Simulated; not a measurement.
# CHGaN (doublet): inputs that go wrong

3 inputs are run for CHGaN (doublet) as typed; the log has to tell whether the result can be used and what must change.

The runs use an electronic-structure code, Gaussian basis; the settings change from run to run.

23 further runs of the same task are left out: 1 for a known fault of the program, 12 that didn't finish, 10 set aside as unsound or not needed.

### Step 1. The geometry

The geometry is a PBE0/def2-TZVP stationary point (not a proven minimum). No spin-orbit coupling is included. 

4 atoms, charge 0, spin multiplicity 2.

Atoms are counted from 1 here; the program's logs count them from 0.

Bond lengths: Ga1–C2 2.065 Å, C2–N3 1.207 Å, N3–H4 1.022 Å. Angles: Ga1–C2–N3 171.0°, C2–N3–H4 124.7°.

### Step 2. Input 1

The input, in.yaml:

```yaml
crystal:
  periodic: [false, false, false]
  atoms:
    - {symbol: Ga, position_ang: [0.000000, -0.132008, 2.319795]}
    - {symbol: C, position_ang: [-0.000016, -0.095480, 0.254663]}
    - {symbol: N, position_ang: [0.000004, -0.262209, -0.940907]}
    - {symbol: H, position_ang: [0.000012, 0.489697, -1.633551]}
basis:
  gaussian: {orbitals: cc-pVDZ}
magnetization: {spin_polarized: false, initial_magnetization: 1}
correlation: {active_space: {ras: {orbitals: [6, 1, 37], electrons: 14, max_holes: 2, max_particles: 2}, fixed_orbitals: true}}
```

The run is started by

```
$ dft run in.yaml --threads 1 --pin off --events-out ev --progress --plain --max-ram 2393MiB
```

The program printed:

```text
Functional definition: HF
  name "HF"
  cite "Fock, Z. Phys. 61, 126 (1930) doi:10.1007/BF01340294"
  parent pbe
  exchange = exact_x
  correlation = 0
638 factors; integrals over basis functions are off by at most 1.5e-3 eV
mean field evaluation 1: about -54858.0099 eV, gradient 2.3e1 eV
mean field evaluation 2: about -54858.0139 eV, gradient 2.3e1 eV
mean field evaluation 4: about -54859.5370 eV, gradient 3.4e0 eV
mean field evaluation 8: about -54859.5896 eV, gradient 2.0e-1 eV
mean field evaluation 16: about -54859.1189 eV, gradient 3.1e0 eV
mean field evaluation 32: about -54858.7732 eV, gradient 1.5e0 eV
mean field -54859.59059519 eV, -2016.0527692071 hartree, gradient 4.4e-6 eV, S^2 0.750000; 5 other end points of the search recorded, 0 dependent functions left out
reference -54859.59059519 eV, -2016.0527692071 hartree; 23, 22 occupied and 37, 38 virtual orbitals, 638 factors
Error: 14 electrons in 44 orbitals form no window around the highest filled level of the reference
```

It took 8 s on 1 thread of AMD EPYC, shared host.

Diagnosis: The run stopped with an error. The electron count of the restricted space is wrong. Cure: count the correlated electrons again.

### Step 3. Input 2

The input, in.yaml:

```yaml
crystal:
  periodic: [false, false, false]
  atoms:
    - {symbol: Ga, position_ang: [0.000000, -0.132008, 2.319795]}
    - {symbol: C, position_ang: [-0.000016, -0.095480, 0.254663]}
    - {symbol: N, position_ang: [0.000004, -0.262209, -0.940907]}
    - {symbol: H, position_ang: [0.000012, 0.489697, -1.633551]}
basis:
  gaussian: {orbitals: def2-SVP}
magnetization: {spin_polarized: false, initial_magnetization: 1}
correlation: {active_space: {window: {electrons: 3, orbitals: 3}, states: [{multiplicity: 2, weights: [1, 1]}], root: 5}}
```

Same command.

The program printed:

```text
Error: the active space averages no state 5, counted from zero
```

It took 0.06 s on 1 thread of AMD EPYC, shared host.

**Diagnosis.** The run was refused. The root asked for lies beyond the states averaged. To mend it, average more states or name a lower root.

### Step 4. Input 3

The input, in.yaml:

```yaml
crystal:
  periodic: [false, false, false]
  atoms:
    - {symbol: Ga, position_ang: [0.000000, -0.132008, 2.319795]}
    - {symbol: C, position_ang: [-0.000016, -0.095480, 0.254663]}
    - {symbol: N, position_ang: [0.000004, -0.262209, -0.940907]}
    - {symbol: H, position_ang: [0.000012, 0.489697, -1.633551]}
basis:
  gaussian: {orbitals: def2-SVP}
magnetization: {spin_polarized: false, initial_magnetization: 1}
correlation: {method: fic_mrcisd_q, electrons: outside_noble_gas, active_space: {window: {electrons: 3, orbitals: 3}, states: [{multiplicity: 2, weights: [1, 1]}], root: 5}}
accuracy: high
```

Same command.

The program printed:

```text
Error: the active space averages no state 5, counted from zero
```

Run time: 0.06 s. Hardware: 1 thread of AMD EPYC, shared host.

Diagnosis: The run was refused. The root asked for lies beyond the states averaged. Cure: average more states or name a lower root.

### Step 5. How the runs ended

| input | level | ended | cause | time |
| --- | --- | --- | --- | --- |
| 1 | CISD/cc-pVDZ | stopped by an error | the electron count of the restricted space is wrong | 8 s |
| 2 | CASSCF(3,3)/def2-SVP | refused | the root asked for lies beyond the states averaged | 0.06 s |
| 3 | MRCISD+Q(3,3)/def2-SVP | refused | the root asked for lies beyond the states averaged | 0.06 s |

1 stopped by an error, 2 refused.
